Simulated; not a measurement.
# ZrHg: stress in a strained cell

Aim: deform ZrHg (zz strain of +2 %) and compute stress, forces and field gradients with LAPW, PAW and all-electron datasets made for the crystal.

Method: DFT PBEsol, scalar-relativistic.

### 1 The system as given

The structure is tetragonal, space group P4/mmm (No. 123). Conventional cell: a = 3.147 Å, b = 3.147 Å, c = 4.170 Å, α = 90.00°, β = 90.00°, γ = 90.00°. Zr (site symmetry 4/mmm) is surrounded by 8 Hg at 3.05 Å and 4 Zr at 3.15 Å. Around Hg (site symmetry 4/mmm) lie 8 Zr at 3.05 Å and 4 Hg at 3.15 Å.

Coordinates:

```
CELL_PARAMETERS angstrom
3.14700 0.00000 0.00000
0.00000 3.14700 0.00000
0.00000 0.00000 4.17000
ATOMIC_POSITIONS crystal
Zr 0.50000 0.50000 0.50000
Hg 0.00000 0.00000 0.00000
```

Atoms are numbered in the order of the input: Zr1, Hg2.

### 2 After the deformation

Space group P4/mmm before, P4/mmm after.

### 3 All-electron LAPW

input.yaml

```yaml
crystal:
  lattice:
    - [3.147, 0.0, 0.0]
    - [0.0, 3.147, 0.0]
    - [0.0, 0.0, 4.2534]
  atoms:
    - { symbol: Zr, position: [0.5, 0.5, 0.5] }
    - { symbol: Hg, position: [0.0, 0.0, 0.0] }
kpoints:
  mp_grid: { grid: [13, 13, 10] }
  band_path:
    path:
      - [0.0, 0.0, 0.0]
      - [0.0, 0.5, 0.0]
      - [0.5, 0.5, 0.0]
      - [0.0, 0.0, 0.0]
      - [0.0, 0.0, 0.5]
      - [0.0, 0.5, 0.5]
      - [0.5, 0.5, 0.5]
      - [0.0, 0.0, 0.5]
      - [0.0, 0.5, 0.0]
    npoints: 5
scf:
  occupations: { method: fermi_dirac, width: 0.03 }
hamiltonian:
  xc: pbesol
  pseudopotentials: { kind: all_electron, lapw: { basis_error: 0.0005 } }
output:
  forces: true
  stress: true
  eigenvalues: true
```

On the command line:

```console
$ dft run input.yaml --threads 1 --pin off --max-ram 3072MiB --backend cpu --events-out ev --progress --plain --runs-dir out
```

Output (excerpt; [...] marks lines left out):

```text
LAPW: plane waves up to 7.568 Å⁻¹, error target 5.0e-4 eV per atom; small_component_spin mean_spin; Zr in spheres of 1.505 Å, 28 of its electrons in bands, Dirac shells []; Hg in spheres of 1.573 Å, 34 of its electrons in bands, Dirac shells []
[...]
Pseudopotentials: kind: all_electron
Pseudopotential: Zr, LAPW, valence charge 28, Koelling and Harmon's equation, gaussian nucleus
Pseudopotential: Hg, LAPW, valence charge 34, Koelling and Harmon's equation, gaussian nucleus
Functional definition: PBEsol
[...]
Crystal: 2 atoms, lattice volume = 42.124 Å³
Basis set: ecut = 218.23252493043594 eV, 311 PW (Γ), exchange–correlation at level 2
Bands: 38, of which v1, the nominal top of the filled ones, is band 31 counted from 1 (30 counted from 0)
Symmetry: 16 space group operations
Space group: P4/mmm (ITA 123), of the structure as read, at distance tolerance 3.5e-5 Å
k-points: 168 of 1690
[...]
SCF iter   1: F=—  HF=-631557.890087 eV  |F-HF|=—  |Δ(HF+E_count)|=         —  Δρ=3.32e-2  dr2=1.39e0  ethr=2.23e-3  ⟨swp⟩=2.0  Hψ=38815  notcnv=0
[...]
the basis was enlarged: its passes take 722.0 KiB over the memory plan, 1 of 1 planned eigensolver slots
[...]
SCF iter  11: F=-631556.970516 eV  HF=-631556.970516 eV  |F-HF|=1.80e-8  |Δ(HF+E_count)|=   6.98e-9  Δρ=5.35e-6  dr2=2.98e-8  ethr=2.18e-10  ⟨swp⟩=2.0  Hψ=18688  notcnv=0
[...]
NSCF: frozen V_eff on 41 k-points
SCF converged after 11 iterations
Free energy (F): -631556.970516 eV
[...]
E sigma→0 (E₀):  -631556.967204 eV
Entropy (-TS):   -0.006623 eV (-3.312 meV/atom)
Fermi energy:    19.125773 eV
[...]
--- Forces (eV/Å), atoms counted from 1 ---
  atom   1  Zr     0.00000000    -0.00000000     0.00000000
  atom   2  Hg     0.00000000     0.00000000     0.00000000
[...]
--- Stress (GPa, compression-positive) ---
       -3.047165       0.000000       0.000000
        0.000000      -3.047165       0.000000
        0.000000       0.000000      -2.804061
  P = ⅓ Tr σ = -2.9661 GPa (-29.661 kbar)
--- Band table (eV; the first three rows and the last of 168) ---
[...]
```

It took 48 s on 1 thread of Intel Xeon Platinum 8488C (Sapphire Rapids), shared host; peak memory 0.76 GiB.

In short: pressure -2.97 GPa; no gap.

### 4 PAW on the default files

input.yaml

```yaml
crystal:
  lattice:
    - [3.147, 0.0, 0.0]
    - [0.0, 3.147, 0.0]
    - [0.0, 0.0, 4.2534]
  atoms:
    - { symbol: Zr, position: [0.5, 0.5, 0.5] }
    - { symbol: Hg, position: [0.0, 0.0, 0.0] }
kpoints:
  mp_grid: { grid: [13, 13, 10] }
scf:
  occupations: { method: fermi_dirac, width: 0.03 }
hamiltonian:
  xc: pbesol
  pseudopotentials: { kind: paw }
output:
  forces: true
  stress: true
  eigenvalues: true
  efg: { contact_densities: true }
  write_density: true
  write_potential: true
  elf: true
  volumetric_format: npy
```

On the command line:

```console
$ dft run input.yaml --threads 1 --pin off --max-ram 3072MiB --backend cpu --events-out ev --progress --plain --runs-dir out
```

Output (excerpt; [...] marks lines left out):

```text
Zr, Hg: output.efg is read without spin–orbit coupling, which moves field gradients at and beside such atoms by some per cent and up to a factor of two; PAW files take it under magnetization.noncollinear and magnetization.spin_orbit
[...]
Pseudopotentials: kind: paw
Pseudopotential: Zr, paw, valence charge 12, recommended cutoff 420 eV (normal)
Pseudopotential: Hg, paw, valence charge 20, recommended cutoff 420 eV (normal)
[... 1 set-up line as earlier in the session ...]
[...]
Crystal: 2 atoms, lattice volume = 42.124 Å³
Basis set: ecut = 420 eV, 823 PW (Γ), exchange–correlation on 48×48×60 points (8 copies of the dense FFT grid, shifted against one another)
Bands: 20, of which v1, the nominal top of the filled ones, is band 16 counted from 1 (15 counted from 0)
[... 2 set-up lines as earlier in the session ...]
k-points: 168 of 1690
[...]
  atom   2  Hg    -0.00000000    -0.00000000     0.00000000
[...]
--- Stress (GPa, compression-positive) ---
       -3.060937       0.000000       0.000000
        0.000000      -3.060937       0.000000
        0.000000       0.000000      -2.816497
  P = ⅓ Tr σ = -2.9795 GPa (-29.795 kbar)
--- PAW observables at the nuclei: V_zz in 10²¹ V/m², potentials from the cell's mean, atoms counted from 1 ---
  atom   1  Zr V_zz =    +3.668834   η = 0.0000   by run symmetry: allowed
            electrostatic potential = -5931.352794 V   contact ρ = 489713.424368 e/Å³
  atom   2  Hg V_zz =   -24.642291   η = 0.0000   by run symmetry: allowed
            electrostatic potential = -16796.537268 V   contact ρ = 14111760.985189 e/Å³
--- Band table (eV; the first three rows and the last of 168) ---
  k-point 0: bands = ["-98.9878", "-47.3455", "-47.3286", "-47.3286", "-32.4862", "-10.6562", "-10.1810", "-10.1810", "7.5930", "8.2225", "8.5823", "9.3853", "9.3853", "9.8131", "15.5755", "15.7963", "17.8165", "19.6821", "19.6821", "20.6969"]
[...]
```

It took 7.7 s on 1 thread of Intel Xeon Platinum 8488C (Sapphire Rapids), shared host; peak memory 0.53 GiB.

This run gives: pressure -2.98 GPa; no gap; Vzz Zr1 3.67 (η = 0.00), Hg2 -24.64 (η = 0.00) (10²¹ V/m²).

Density in a lattice plane of the grid's cell (edges 3.15 and 4.25 Å, at 0.000 of the third edge), which holds Hg.

Values in e/Å³, 12 rows by 8 columns:
```
11.70  7.31  1.65  0.34  0.20  0.34  1.65  7.31
 3.90  2.35  0.65  0.24  0.17  0.24  0.65  2.35
 0.69  0.51  0.29  0.19  0.16  0.19  0.29  0.51
 0.23  0.21  0.18  0.17  0.17  0.17  0.18  0.21
 0.14  0.14  0.15  0.17  0.18  0.17  0.15  0.14
 0.12  0.13  0.14  0.17  0.19  0.17  0.14  0.13
 0.14  0.14  0.15  0.17  0.18  0.17  0.15  0.14
 0.23  0.21  0.18  0.17  0.17  0.17  0.18  0.21
 0.69  0.51  0.29  0.19  0.16  0.19  0.29  0.51
 3.90  2.35  0.65  0.24  0.17  0.24  0.65  2.35
11.70  7.31  1.65  0.34  0.20  0.34  1.65  7.31
17.42 10.77  2.55  0.40  0.21  0.40  2.55 10.77
```
Columns run along the first of these edges and rows up along the second, over one cell in 8 and 12 even steps from the bottom left corner. Atoms in the plane (fractional): Hg at (0.00, 0.00).

ELF in the same plane.

Ten even steps from '0' (0.21) to '9' (0.78):
```
876543100000134567
665432110001123456
444321111111112344
332221121112112223
211122222222222111
122222222222222222
222322222222222322
333322111111122333
333221111111112233
333211111111111233
333221111111112233
333322111111122333
222322222222222322
122222222222222222
211122222222222111
332221121112112223
444321111111112344
665432110001123456
876543100000134567
986543200000234568
```
Columns run along the first of these edges and rows up along the second, over one cell in 18 and 20 even steps from the bottom left corner. Atoms in the plane (fractional): Hg at (0.00, 0.00).

Both are smooth fields of the valence electrons: close to the nuclei they are not physical.

### 5 All-electron PAW on datasets made for the crystal

input.yaml: that of step 4 with these lines changed.

```diff
@@ -14,3 +14,3 @@
   xc: pbesol
-  pseudopotentials: { kind: paw }
+  pseudopotentials: { kind: all_electron, datasets: crystal }
 output:
@@ -20,5 +20 @@
   efg: { contact_densities: true }
-  write_density: true
-  write_potential: true
-  elf: true
-  volumetric_format: npy
```

On the command line:

```console
$ dft run input.yaml --threads 1 --pin off --max-ram 3072MiB --backend cpu --events-out ev --progress --plain --runs-dir out
```

Output (excerpt; [...] marks lines left out):

```text
[...]
band count auto-derived: 21 (N_el = 32.0; filled up to band 16; 20 by the electrons, moments and atoms)
Zr, Hg: output.efg is read without spin–orbit coupling, which moves field gradients at and beside such atoms by some per cent and up to a factor of two; PAW files take it under magnetization.noncollinear and magnetization.spin_orbit
[...]
[... 1 set-up line as earlier in the session ...]
Pseudopotential: Zr, paw, valence charge 12, recommended cutoff 260 eV (normal), Koelling and Harmon's equation, gaussian nucleus
Pseudopotential: Hg, paw, valence charge 20, recommended cutoff 260 eV (normal), Koelling and Harmon's equation, gaussian nucleus
[... 1 set-up line as earlier in the session ...]
[...]
Crystal: 2 atoms, lattice volume = 42.124 Å³
Basis set: ecut = 260 eV, 387 PW (Γ), exchange–correlation on 36×36×48 points (8 copies of the dense FFT grid, shifted against one another)
[...]
  atom   1  Zr    -0.00000000     0.00000000     0.00000000
  atom   2  Hg     0.00000000     0.00000000     0.00000000
[...]
--- Stress (GPa, compression-positive) ---
       -3.046377       0.000000       0.000000
        0.000000      -3.046377       0.000000
        0.000000       0.000000      -2.802721
  P = ⅓ Tr σ = -2.9652 GPa (-29.652 kbar)
--- PAW observables at the nuclei: V_zz in 10²¹ V/m², potentials from the cell's mean, atoms counted from 1 ---
  atom   1  Zr V_zz =    +3.768910   η = 0.0000   by run symmetry: allowed
            electrostatic potential = -5929.490892 V   contact ρ = 489775.712103 e/Å³
  atom   2  Hg V_zz =   -24.611300   η = -0.0000   by run symmetry: allowed
            electrostatic potential = -16793.469973 V   contact ρ = 14102787.161883 e/Å³
--- Band table (eV; the first three rows and the last of 168) ---
  k-point 0: bands = ["-96.2511", "-44.6119", "-44.5951", "-44.5951", "-29.7540", "-7.9241", "-7.4498", "-7.4498", "10.3233", "10.9523", "11.3121", "12.1160", "12.1160", "12.5437", "18.3064", "18.5272", "20.5467", "22.4140", "22.4140"]
[...]
```

It took 18 s on 1 thread of Intel Xeon Platinum 8488C (Sapphire Rapids), shared host; peak memory 0.72 GiB.

Result: pressure -2.97 GPa; no gap; Vzz Zr1 3.77 (η = 0.00), Hg2 -24.61 (η = 0.00) (10²¹ V/m²).

### 6 Side by side

Stress (GPa, compression positive):

| method | xx | yy | zz | yz | xz | xy |
| --- | --- | --- | --- | --- | --- | --- |
| LAPW | -3.05 | -3.05 | -2.80 | 0.00 | 0.00 | 0.00 |
| PAW | -3.06 | -3.06 | -2.82 | 0.00 | 0.00 | 0.00 |
| crystal datasets | -3.05 | -3.05 | -2.80 | 0.00 | 0.00 | 0.00 |

```
          method  pressure (GPa)  Vzz Zr1 (10²¹ V/m²)  Vzz Hg2 (10²¹ V/m²)  SCF cycles, all passes
            LAPW           -2.97                    –                    –                      11
             PAW           -2.98                 3.67               -24.64                       6
crystal datasets           -2.97                 3.77               -24.61                       9
```

### 7 Outcome

```
                                 quantity                                              value
                                 pressure  LAPW -2.97, PAW -2.98, crystal datasets -2.97 GPa
largest shear or deviatoric stress (LAPW)                                           0.16 GPa
```

In words: The largest part of the stress beyond the pressure is 0.16 GPa in size, in the zz component; the atoms are carried along and not relaxed. No run of the undeformed cell stands beside it, so the pressure holds what the given cell had before the change. PAW: stress within 0.01 GPa of LAPW. Crystal datasets: stress within 0.01 GPa of LAPW. Spin-orbit coupling is left out, though the cell holds Hg; in elements this heavy it can shift bands and gaps by tenths of an eV.
